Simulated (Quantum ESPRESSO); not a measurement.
MoPd in Quantum ESPRESSO: the effect of target pressure

The system is MoPd.

```
Pd Mo
1.0
     1.38767    0.80117    4.64477
    -1.38767    0.80117    4.64477
     0.00000   -1.60234    4.64477
Pd Mo
1 1
Direct
  0.50000 0.50000 0.50000
  0.00000 0.00000 0.00000
```

The cell comes from a database or a generator and needn't be the stable form of this composition.

Alike in all runs:

```yaml
Program: Quantum ESPRESSO 7.5
Task: relaxation of cell and atoms
Functional: PBEsol
Potentials_or_basis: GBRV 1.5 PBEsol
Cutoff: 707 eV
Density_cutoff: 5633 eV
k_mesh: 11 × 11 × 11
Occupations: fermi-dirac, width 0.05 eV
Spin: no spin polarisation
```

Each run relaxes the cell or the atoms first.

```csv
target pressure,relaxed volume (Å³/atom)
0 GPa,14.83
2 GPa,14.71
5 GPa,14.55
10 GPa,?
20 GPa,13.85
30 GPa,13.47
```

Problem. What does the run with target pressure 10 GPa give?

Solution. Relaxed volume 14.29 Å³/atom.

Worked out: In Murnaghan's law V^(-B') rises as a straight line in P. The other rows fit best with B' = 4.2, V0 = 14.83 Å³/atom and B0 = 254 GPa, which gives 14.30 Å³/atom at 10 GPa, against the run's 14.29.

Time and hardware: 6 timed runs behind this (PBEsol cell relaxation; inputs of 2 atoms) took 4.6 to 5.6 min of wall time each (median 5 min), on 2 MPI ranks of Intel Xeon 6975P-C (Granite Rapids). Launch command: `OMP_NUM_THREADS=1 mpirun -n 2 pw.x -nk 2 -in pw.in > pw.out`. The hosts were shared with other jobs.
